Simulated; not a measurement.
**FH₇OSi₃: one molecule under many settings**

How do the results and run time of FH₇OSi₃ respond when the settings are drawn wide?

Computed with an electronic-structure code, Gaussian basis. Level: the settings change from run to run.

### 1 The geometry

The structure was relaxed beforehand with PBE0-D4 in a triple-zeta def2 set.

12 atoms, charge 0, spin multiplicity 1.

Atoms are counted from 1 here; the program's logs count them from 0.

Bond lengths: F1–Si2 1.601 Å, Si2–Si3 2.346 Å, Si2–O4 1.623 Å, Si2–H6 1.482 Å, Si3–H7 1.488 Å, Si3–H8 1.487 Å, Si3–H9 1.487 Å, O4–Si5 1.640 Å, Si5–H10 1.482 Å, Si5–H11 1.487 Å, Si5–H12 1.483 Å. Angles: F1–Si2–Si3 108.0°, F1–Si2–O4 108.7°, F1–Si2–H6 106.7°, Si3–Si2–O4 111.3°, Si3–Si2–H6 114.4°, O4–Si2–H6 107.6°, Si2–Si3–H7 109.4°, Si2–Si3–H8 110.0°, Si2–Si3–H9 110.3°, H7–Si3–H8 108.9°, H7–Si3–H9 108.9°, H8–Si3–H9 109.2°, Si2–O4–Si5 148.0°, O4–Si5–H10 108.2°, O4–Si5–H11 109.7°, O4–Si5–H12 109.7°, H10–Si5–H11 109.7°, H10–Si5–H12 110.0° and more.

### 2 wB97/ANO-RCC-VTZP

Options: atoms shaken by 0.08 Å.

in.yaml

```yaml
crystal:
  periodic: [false, false, false]
  atoms:
    - {symbol: F, position_ang: [-1.916519, -1.306994, -0.799329]}
    - {symbol: Si, position_ang: [-1.333811, -0.189172, -0.014886]}
    - {symbol: Si, position_ang: [-0.311136, 1.388263, -1.519497]}
    - {symbol: O, position_ang: [-0.128316, -0.610657, 1.062223]}
    - {symbol: Si, position_ang: [1.117917, -0.948393, 1.634252]}
    - {symbol: H, position_ang: [-2.567673, 0.550631, 0.535278]}
    - {symbol: H, position_ang: [0.411925, 2.532912, -0.890671]}
    - {symbol: H, position_ang: [-1.169162, 1.798476, -2.633494]}
    - {symbol: H, position_ang: [0.870989, 0.568325, -2.252851]}
    - {symbol: H, position_ang: [1.593973, -0.640183, 2.975130]}
    - {symbol: H, position_ang: [2.167954, -0.450869, 0.714619]}
    - {symbol: H, position_ang: [1.259310, -2.587346, 1.375638]}
basis:
  gaussian: {orbitals: ANO-RCC-VTZP}
hamiltonian: {xc: {name: wB97}}
output: {forces: true}
```

Command:

```
$ dft run in.yaml --threads 4 --pin off --events-out ev --progress --plain --max-ram 10444MiB
```

What it wrote, cut to the lines that bear on the results:

```text
Functional definition: wB97
  name "wB97"
  cite "Chai & Head-Gordon, J. Chem. Phys. 128, 084106 (2008) doi:10.1063/1.2834918"
  cite "Becke, J. Chem. Phys. 107, 8554 (1997) doi:10.1063/1.475007"
[...]
  # The coefficients of nought are those of the uniform gas.
[...]
      + integral(e_c_pw_opposite_spin*poly(b97_u_opposite, 1, cos1, cos2, cos3, cos4))
1869 factors; their error is unknown
695 factors; integrals over basis functions are off by at most 4.3e-5 eV
[...]
mean field -28567.81336399 eV, -1049.8477771671 hartree, gradient 6.7e-6 eV, S^2 0.000000; 0 other end points of the search recorded, 0 dependent functions left out
[...]
reference -28567.81334644 eV, -1049.8477765224 hartree; 33, 33 occupied and 227, 227 virtual orbitals, 1869 factors
Total energy: -28567.81334644 eV, -1049.8477765224 hartree
Relativity: scalar
Atom 0 at    -1.916519    -1.306994    -0.799329 Å, force    -1.767271    -4.655493    -2.610108 eV/Å
Atom 1 at    -1.333811    -0.189172    -0.014886 Å, force     1.975001     6.262927     2.449950 eV/Å
Atom 2 at    -0.311136     1.388263    -1.519497 Å, force     1.998082    -1.699570    -0.557659 eV/Å
Atom 3 at    -0.128316    -0.610657     1.062223 Å, force   -13.767159     3.780540    -5.209402 eV/Å
Atom 4 at     1.117917    -0.948393     1.634252 Å, force    12.981345    -6.458539     3.207654 eV/Å
Atom 5 at    -2.567673     0.550631     0.535278 Å, force     0.918283    -0.765558     0.379257 eV/Å
Atom 6 at     0.411925     2.532912    -0.890671 Å, force    -0.379581    -0.067038     0.078196 eV/Å
Atom 7 at    -1.169162     1.798476    -2.633494 Å, force    -0.400913     0.242141    -0.031942 eV/Å
Atom 8 at     0.870989     0.568325    -2.252851 Å, force    -1.234202     0.806457     0.801996 eV/Å
Atom 9 at     1.593973    -0.640183     2.975130 Å, force    -0.525836     0.313807     0.630390 eV/Å
Atom 10 at     2.167954    -0.450869     0.714619 Å, force     0.295711     0.331559     0.083375 eV/Å
Atom 11 at     1.259310    -2.587346     1.375638 Å, force    -0.093458     1.908767     0.778292 eV/Å
Dipole moment:    -0.346523     0.303272     0.137314 e Å
```

Wall time 24 s (4 threads of Arm Neoverse V1, shared host); peak memory 1 GiB.

Largest force 15.198 eV/Å, dipole 2.31 D.

### 3 BHLYP/ANO-RCC-VTZP

Options: charge +1, multiplicity 2, a grid of angular degree 23, D3(BJ) dispersion, the search for lower states set to light.

in.yaml

```yaml
crystal:
  periodic: [false, false, false]
  atoms:
    - {symbol: F, position_ang: [-1.813173, -1.380895, -0.859270]}
    - {symbol: Si, position_ang: [-1.304676, -0.086598, -0.066625]}
    - {symbol: Si, position_ang: [-0.206363, 1.313935, -1.595433]}
    - {symbol: O, position_ang: [-0.304344, -0.562944, 1.119747]}
    - {symbol: Si, position_ang: [1.192923, -1.070905, 1.556502]}
    - {symbol: H, position_ang: [-2.498160, 0.519371, 0.569849]}
    - {symbol: H, position_ang: [0.315761, 2.511410, -0.882511]}
    - {symbol: H, position_ang: [-1.154327, 1.757352, -2.652078]}
    - {symbol: H, position_ang: [0.931864, 0.595933, -2.228889]}
    - {symbol: H, position_ang: [1.454749, -0.606302, 2.939391]}
    - {symbol: H, position_ang: [2.206503, -0.494024, 0.634116]}
    - {symbol: H, position_ang: [1.256142, -2.551630, 1.499201]}
basis:
  gaussian: {orbitals: ANO-RCC-VTZP, final_grid: {core_spheres: 8, valence_spheres: 7, degree: 23}}
total_charge: 1
magnetization: {spin_polarized: true, initial_magnetization: 1}
hamiltonian: {xc: {name: BHLYP}, dispersion: d3bj}
scf: {lower_state_search: light}
```

Launched as before.

What it wrote:

```text
Functional definition: BHLYP
  name "BHLYP"
  cite "Becke, J. Chem. Phys. 98, 1372 (1993) doi:10.1063/1.464304"
  cite "Becke, Phys. Rev. A 38, 3098 (1988) doi:10.1103/PhysRevA.38.3098"
  cite "Lee, Yang & Parr, Phys. Rev. B 37, 785 (1988) doi:10.1103/PhysRevB.37.785"
  parameter a = 0.5
  exchange = (1 - a)*b88_x + a*exact_x
  correlation = lyp_c
2083 factors; their error is unknown
mean field evaluation 1: about -28548.1555 eV, gradient 5.8e1 eV
mean field evaluation 2: about -28527.0613 eV, gradient 9.1e1 eV
mean field evaluation 4: about -28558.7401 eV, gradient 7.3e0 eV
mean field evaluation 8: about -28558.8994 eV, gradient 1.7e-1 eV
mean field evaluation 16: about -28559.4733 eV, gradient 1.9e-3 eV
mean field -28559.47325857 eV, -1049.5412839461 hartree, gradient 8.0e-5 eV, S^2 0.761192; 2 other end points of the search recorded, 0 dependent functions left out
reference -28559.47347126 eV, -1049.5412917624 hartree; 33, 32 occupied and 227, 228 virtual orbitals, 2083 factors
Total energy: -28559.89804295 eV, -1049.5568944842 hartree
Relativity: scalar
```

Run time: 19 s. Hardware: 4 threads of Arm Neoverse V1, shared host; peak memory 1.4 GiB.

⟨S²⟩ 0.761.

### 4 PBE-QIDH/def2-mTZVPP

Set apart from the defaults: atoms shaken by 0.15 Å, a point charge of -1.00 e beside it, high accuracy.

in.yaml

```yaml
crystal:
  periodic: [false, false, false]
  atoms:
    - {symbol: F, position_ang: [-2.214768, -1.254583, -0.851242]}
    - {symbol: Si, position_ang: [-1.113097, -0.197803, -0.095591]}
    - {symbol: Si, position_ang: [-0.060885, 1.330346, -1.666382]}
    - {symbol: O, position_ang: [-0.561913, -0.517979, 1.009843]}
    - {symbol: Si, position_ang: [1.057392, -1.089958, 1.690956]}
    - {symbol: H, position_ang: [-2.360033, 0.469061, 0.603681]}
    - {symbol: H, position_ang: [0.325094, 2.409566, -1.016157]}
    - {symbol: H, position_ang: [-1.046502, 1.726844, -2.651612]}
    - {symbol: H, position_ang: [0.998933, 0.535476, -2.364625]}
    - {symbol: H, position_ang: [1.367078, -0.503509, 2.791820]}
    - {symbol: H, position_ang: [2.191675, -0.337925, 0.769322]}
    - {symbol: H, position_ang: [1.379463, -2.232364, 1.644505]}
basis:
  gaussian: {orbitals: def2-mTZVPP, point_charges: [{charge: -1.00, position_ang: [4.765, 0.222, 0.081]}]}
hamiltonian: {xc: {name: PBE-QIDH}}
accuracy: high
output: {forces: true}
```

Same command.

What it wrote, cut to the lines that bear on the results:

```text
Functional definition: PBE-QIDH
  name "PBE-QIDH"
  cite "Brémond, Sancho-García, Pérez-Jiménez & Adamo, J. Chem. Phys. 141, 031101 (2014) doi:10.1063/1.4890314"
  cite "Perdew, Burke & Ernzerhof, Phys. Rev. Lett. 77, 3865 (1996) doi:10.1103/PhysRevLett.77.3865"
[...]
3321 factors; integrals over basis functions are off by at most 1.4e-8 eV
[...]
mean field -28478.16049632 eV, -1046.5530950493 hartree, gradient 5.0e-8 eV, S^2 0.000000; 0 other end points of the search recorded, 0 dependent functions left out
17 core orbitals not correlated: weight in the atoms' cores, before any rotation towards them, 0.999 or more for the frozen orbitals, at most 0.000 for the correlated occupied ones
reference -28478.16049797 eV, -1046.5530951100 hartree; 16, 16 occupied and 131, 131 virtual orbitals, 3321 factors
second order -22.44791784 eV of doubles, -0.00000000 eV of singles
[...]
Atom 2 at    -0.060885     1.330346    -1.666382 Å, force    -0.943691    -5.019312    -1.613815 eV/Å
Atom 3 at    -0.561913    -0.517979     1.009843 Å, force    18.945062   -11.390330    29.411555 eV/Å
Atom 4 at     1.057392    -1.089958     1.690956 Å, force    -2.185455    10.734240    -6.789475 eV/Å
Atom 5 at    -2.360033     0.469061     0.603681 Å, force     0.502866     0.663707    -1.086040 eV/Å
Atom 6 at     0.325094     2.409566    -1.016157 Å, force     1.484318     3.395123     2.110700 eV/Å
Atom 7 at    -1.046502     1.726844    -2.651612 Å, force    -0.484940     0.136114    -0.403983 eV/Å
Atom 8 at     0.998933     0.535476    -2.364625 Å, force    -0.047872     0.575836     0.101413 eV/Å
Atom 9 at     1.367078    -0.503509     2.791820 Å, force     0.231505     2.238212     5.155533 eV/Å
Atom 10 at     2.191675    -0.337925     0.769322 Å, force    -1.708003    -1.024984     0.774385 eV/Å
Atom 11 at     1.379463    -2.232364     1.644505 Å, force     1.611062   -10.552656    -0.369566 eV/Å
Dipole moment:     1.368678    -0.123013     0.504158 e Å
```

Wall time 28 s (4 threads of Arm Neoverse V1, shared host); peak memory 0.92 GiB.

Largest force 36.793 eV/Å, dipole 7.03 D.

### 5 B3LYP5/6-31G

Options: density fitting with cc-pVTZ-jkfit, high accuracy.

in.yaml

```yaml
crystal:
  periodic: [false, false, false]
  atoms:
    - {symbol: F, position_ang: [-1.813173, -1.380895, -0.859270]}
    - {symbol: Si, position_ang: [-1.304676, -0.086598, -0.066625]}
    - {symbol: Si, position_ang: [-0.206363, 1.313935, -1.595433]}
    - {symbol: O, position_ang: [-0.304344, -0.562944, 1.119747]}
    - {symbol: Si, position_ang: [1.192923, -1.070905, 1.556502]}
    - {symbol: H, position_ang: [-2.498160, 0.519371, 0.569849]}
    - {symbol: H, position_ang: [0.315761, 2.511410, -0.882511]}
    - {symbol: H, position_ang: [-1.154327, 1.757352, -2.652078]}
    - {symbol: H, position_ang: [0.931864, 0.595933, -2.228889]}
    - {symbol: H, position_ang: [1.454749, -0.606302, 2.939391]}
    - {symbol: H, position_ang: [2.206503, -0.494024, 0.634116]}
    - {symbol: H, position_ang: [1.256142, -2.551630, 1.499201]}
basis:
  gaussian: {orbitals: 6-31G, fitting: {mean_field: cc-pVTZ-jkfit}}
hamiltonian: {xc: {name: B3LYP5}}
accuracy: high
output: {forces: true}
```

Same command.

What it wrote, cut to the lines that bear on the results:

```text
Functional definition: B3LYP5
  name "B3LYP5"
  cite "Stephens, Devlin, Chabalowski & Frisch, J. Phys. Chem. 98, 11623 (1994) doi:10.1021/j100096a001"
  cite "Becke, Phys. Rev. A 38, 3098 (1988) doi:10.1103/PhysRevA.38.3098"
  cite "Lee, Yang & Parr, Phys. Rev. B 37, 785 (1988) doi:10.1103/PhysRevB.37.785"
  cite "Vosko, Wilk & Nusair, Can. J. Phys. 58, 1200 (1980) doi:10.1139/p80-159"
[...]
731 factors; integrals over basis functions are off by at most 5.1e-3 eV
[...]
mean field -28502.78595072 eV, -1047.4580638066 hartree, gradient 7.9e-8 eV, S^2 0.000000; 0 other end points of the search recorded, 0 dependent functions left out
[...]
reference -28502.78600145 eV, -1047.4580656711 hartree; 33, 33 occupied and 38, 38 virtual orbitals, 731 factors
Total energy: -28502.78600145 eV, -1047.4580656711 hartree
[...]
Atom 2 at    -0.206363     1.313935    -1.595433 Å, force    -0.020766     0.007370    -0.030648 eV/Å
Atom 3 at    -0.304344    -0.562944     1.119747 Å, force    -0.432228     0.142084     0.673049 eV/Å
Atom 4 at     1.192923    -1.070905     1.556502 Å, force     1.695155    -0.719312     0.918244 eV/Å
Atom 5 at    -2.498160     0.519371     0.569849 Å, force    -0.264009     0.161158     0.118876 eV/Å
Atom 6 at     0.315761     2.511410    -0.882511 Å, force     0.097055     0.208731     0.112585 eV/Å
Atom 7 at    -1.154327     1.757352    -2.652078 Å, force    -0.149169     0.080739    -0.190524 eV/Å
Atom 8 at     0.931864     0.595933    -2.228889 Å, force     0.197338    -0.094264    -0.127367 eV/Å
Atom 9 at     1.454749    -0.606302     2.939391 Å, force     0.128355     0.078920     0.277589 eV/Å
Atom 10 at     2.206503    -0.494024     0.634116 Å, force     0.269215     0.118420    -0.205883 eV/Å
Atom 11 at     1.256142    -2.551630     1.499201 Å, force     0.083226    -0.317773    -0.012987 eV/Å
Dipole moment:     0.298172     0.276813     0.078940 e Å
```

It took 2.2 s on 4 threads of Arm Neoverse V1, shared host; peak memory 0.6 GiB.

Largest force 3.739 eV/Å, dipole 1.99 D.

### 6 HF/aug-pcseg-2

Options: charge +1, multiplicity 2, density fitting with def2-universal-jkfit, the search for lower states set to off.

Changes to in.yaml since step 5:

```diff
@@ -16,5 +16,7 @@
 basis:
-  gaussian: {orbitals: 6-31G, fitting: {mean_field: cc-pVTZ-jkfit}}
-hamiltonian: {xc: {name: B3LYP5}}
-accuracy: high
+  gaussian: {orbitals: aug-pcseg-2, fitting: {mean_field: def2-universal-jkfit}}
+total_charge: 1
+magnetization: {spin_polarized: true, initial_magnetization: 1}
+hamiltonian: {xc: {name: HF}}
+scf: {lower_state_search: off}
 output: {forces: true}
```

Launched as before.

What it wrote, cut to the lines that bear on the results:

```text
Functional definition: HF
  name "HF"
  cite "Fock, Z. Phys. 61, 126 (1930) doi:10.1007/BF01340294"
  parent pbe
[...]
664 factors; integrals over basis functions are off by at most 1.2e0 eV
[...]
mean field -28438.06824035 eV, -1045.0797318179 hartree, gradient 4.7e-6 eV, S^2 0.768989; 0 other end points of the search recorded, 0 dependent functions left out
[...]
reference -28438.06824035 eV, -1045.0797318179 hartree; 33, 32 occupied and 370, 371 virtual orbitals, 664 factors
Total energy: -28438.06824035 eV, -1045.0797318179 hartree
Atom 0 at    -1.813173    -1.380895    -0.859270 Å, force     1.023846     2.241708     0.439655 eV/Å
Atom 1 at    -1.304676    -0.086598    -0.066625 Å, force    -1.602697    -5.759999     4.027596 eV/Å
Atom 2 at    -0.206363     1.313935    -1.595433 Å, force     2.392439     3.253701    -3.372515 eV/Å
Atom 3 at    -0.304344    -0.562944     1.119747 Å, force    -1.576146     1.668381    -2.837680 eV/Å
Atom 4 at     1.192923    -1.070905     1.556502 Å, force     1.600470    -0.839843     1.055365 eV/Å
Atom 5 at    -2.498160     0.519371     0.569849 Å, force     0.250361     0.750988    -0.614207 eV/Å
Atom 6 at     0.315761     2.511410    -0.882511 Å, force    -0.450508    -0.613556     0.524659 eV/Å
Atom 7 at    -1.154327     1.757352    -2.652078 Å, force    -0.366898    -0.565593     0.634849 eV/Å
Atom 8 at     0.931864     0.595933    -2.228889 Å, force    -0.490941    -0.541428     0.630228 eV/Å
Atom 9 at     1.454749    -0.606302     2.939391 Å, force    -0.197425     0.000992    -0.377448 eV/Å
Atom 10 at     2.206503    -0.494024     0.634116 Å, force    -0.401985     0.025752     0.004929 eV/Å
Atom 11 at     1.256142    -2.551630     1.499201 Å, force    -0.180516     0.378899    -0.115432 eV/Å
Dipole moment:    -0.082966     0.954304    -0.536678 e Å
Checks for a lower state left out: stability, starts, cluster_reference, orbital_swaps, neighbouring_geometries, increment
```

Run time: 6 s. Hardware: 4 threads of Arm Neoverse V1, shared host; peak memory 1 GiB.

Largest force 7.209 eV/Å, ⟨S²⟩ 0.769.

### 7 CAM-B3LYP/def2-mTZVP

Set apart from the defaults: atoms shaken by 0.03 Å.

in.yaml

```yaml
crystal:
  periodic: [false, false, false]
  atoms:
    - {symbol: F, position_ang: [-1.803142, -1.367262, -0.831650]}
    - {symbol: Si, position_ang: [-1.311321, -0.063848, -0.063747]}
    - {symbol: Si, position_ang: [-0.199454, 1.333559, -1.596999]}
    - {symbol: O, position_ang: [-0.343620, -0.503720, 1.142794]}
    - {symbol: Si, position_ang: [1.212613, -1.050651, 1.547900]}
    - {symbol: H, position_ang: [-2.485849, 0.541495, 0.589142]}
    - {symbol: H, position_ang: [0.339663, 2.495986, -0.873577]}
    - {symbol: H, position_ang: [-1.130894, 1.757880, -2.647383]}
    - {symbol: H, position_ang: [0.954331, 0.624187, -2.147642]}
    - {symbol: H, position_ang: [1.419636, -0.581443, 2.987124]}
    - {symbol: H, position_ang: [2.200867, -0.473788, 0.642279]}
    - {symbol: H, position_ang: [1.278603, -2.561097, 1.501589]}
basis:
  gaussian: {orbitals: def2-mTZVP}
hamiltonian: {xc: {name: CAM-B3LYP}}
output: {forces: true}
```

Same command.

What it wrote, cut to the lines that bear on the results:

```text
Functional definition: CAM-B3LYP
  name "CAM-B3LYP"
  cite "Yanai, Tew & Handy, Chem. Phys. Lett. 393, 51 (2004) doi:10.1016/j.cplett.2004.06.011"
  cite "Iikura, Tsuneda, Yanai & Hirao, J. Chem. Phys. 115, 3540 (2001) doi:10.1063/1.1383587"
  cite "Becke, Phys. Rev. A 38, 3098 (1988) doi:10.1103/PhysRevA.38.3098"
  cite "Lee, Yang & Parr, Phys. Rev. B 37, 785 (1988) doi:10.1103/PhysRevB.37.785"
  cite "Vosko, Wilk & Nusair, Can. J. Phys. 58, 1200 (1980) doi:10.1139/p80-159"
[...]
  # Exact exchange under (alpha + beta erf(omega r))/r, Becke's under what is left of 1/r.
[...]
1158 factors; integrals over basis functions are off by at most 8.2e-4 eV
421 factors; integrals over basis functions are off by at most 1.1e-5 eV
[...]
Atom 2 at    -0.199454     1.333559    -1.596999 Å, force    -0.202406    -0.211882     0.474205 eV/Å
Atom 3 at    -0.343620    -0.503720     1.142794 Å, force     1.841158    -0.745073     0.695350 eV/Å
Atom 4 at     1.212613    -1.050651     1.547900 Å, force    -1.411460    -0.044990     0.999987 eV/Å
Atom 5 at    -2.485849     0.541495     0.589142 Å, force    -0.110329     0.026368    -0.144498 eV/Å
Atom 6 at     0.339663     2.495986    -0.873577 Å, force    -0.041678     0.220129     0.057352 eV/Å
Atom 7 at    -1.130894     1.757880    -2.647383 Å, force    -0.057171     0.113107    -0.225105 eV/Å
Atom 8 at     0.954331     0.624187    -2.147642 Å, force     0.205059    -0.194778    -0.273674 eV/Å
Atom 9 at     1.419636    -0.581443     2.987124 Å, force     0.029834    -0.285161    -0.885538 eV/Å
Atom 10 at     2.200867    -0.473788     0.642279 Å, force     0.205382     0.140905    -0.198216 eV/Å
Atom 11 at     1.278603    -2.561097     1.501589 Å, force    -0.061592     0.666256    -0.049390 eV/Å
Dipole moment:     0.265316     0.174098     0.049599 e Å
```

It took 2.7 s on 4 threads of Arm Neoverse V1, shared host; peak memory 0.6 GiB.

Largest force 2.104 eV/Å, dipole 1.54 D.

### 8 r2SCAN0/6-31G*

Options: a grid of angular degree 23.

in.yaml

```yaml
crystal:
  periodic: [false, false, false]
  atoms:
    - {symbol: F, position_ang: [-1.813173, -1.380895, -0.859270]}
    - {symbol: Si, position_ang: [-1.304676, -0.086598, -0.066625]}
    - {symbol: Si, position_ang: [-0.206363, 1.313935, -1.595433]}
    - {symbol: O, position_ang: [-0.304344, -0.562944, 1.119747]}
    - {symbol: Si, position_ang: [1.192923, -1.070905, 1.556502]}
    - {symbol: H, position_ang: [-2.498160, 0.519371, 0.569849]}
    - {symbol: H, position_ang: [0.315761, 2.511410, -0.882511]}
    - {symbol: H, position_ang: [-1.154327, 1.757352, -2.652078]}
    - {symbol: H, position_ang: [0.931864, 0.595933, -2.228889]}
    - {symbol: H, position_ang: [1.454749, -0.606302, 2.939391]}
    - {symbol: H, position_ang: [2.206503, -0.494024, 0.634116]}
    - {symbol: H, position_ang: [1.256142, -2.551630, 1.499201]}
basis:
  gaussian: {orbitals: "6-31G*", final_grid: {core_spheres: 8, valence_spheres: 7, degree: 23}}
hamiltonian: {xc: {name: r2SCAN0}}
output: {forces: true}
```

Same command.

What it wrote, cut to the lines that bear on the results:

```text
Functional definition: r2SCAN0
  name "r2SCAN0"
  cite "Bursch, Neugebauer, Ehlert & Grimme, J. Chem. Phys. 156, 134105 (2022) doi:10.1063/5.0086040"
  cite "Furness, Kaplan, Ning, Perdew & Sun, J. Phys. Chem. Lett. 11, 8208 (2020) doi:10.1021/acs.jpclett.0c02405"
  cite "Furness, Kaplan, Ning, Perdew & Sun, J. Phys. Chem. Lett. 11, 9248 (2020) doi:10.1021/acs.jpclett.0c03077"
  parent r2scan
[...]
971 factors; integrals over basis functions are off by at most 7.9e-4 eV
[...]
mean field -28507.52684088 eV, -1047.6322883065 hartree, gradient 1.3e-5 eV, S^2 0.000000; 0 other end points of the search recorded, 0 dependent functions left out
[...]
reference -28507.52685317 eV, -1047.6322887582 hartree; 33, 33 occupied and 68, 68 virtual orbitals, 971 factors
Total energy: -28507.52685317 eV, -1047.6322887582 hartree
[...]
Atom 2 at    -0.206363     1.313935    -1.595433 Å, force    -0.079677    -0.059885     0.104019 eV/Å
Atom 3 at    -0.304344    -0.562944     1.119747 Å, force    -0.037061     0.039025     0.118510 eV/Å
Atom 4 at     1.192923    -1.070905     1.556502 Å, force     0.180408    -0.083083     0.091555 eV/Å
Atom 5 at    -2.498160     0.519371     0.569849 Å, force     0.077679     0.012273    -0.038722 eV/Å
Atom 6 at     0.315761     2.511410    -0.882511 Å, force    -0.011221    -0.044760    -0.054486 eV/Å
Atom 7 at    -1.154327     1.757352    -2.652078 Å, force     0.061426    -0.009087     0.034586 eV/Å
Atom 8 at     0.931864     0.595933    -2.228889 Å, force    -0.050252     0.051215     0.014336 eV/Å
Atom 9 at     1.454749    -0.606302     2.939391 Å, force     0.022579    -0.041223    -0.083021 eV/Å
Atom 10 at     2.206503    -0.494024     0.634116 Å, force    -0.022801    -0.041766     0.063393 eV/Å
Atom 11 at     1.256142    -2.551630     1.499201 Å, force     0.037506     0.083648     0.012398 eV/Å
Dipole moment:     0.186021     0.166138     0.088962 e Å
```

Wall time 1.8 s (4 threads of Arm Neoverse V1, shared host); peak memory 0.6 GiB.

Largest force 0.292 eV/Å, dipole 1.27 D.

(Continued in part 2 of 2.)
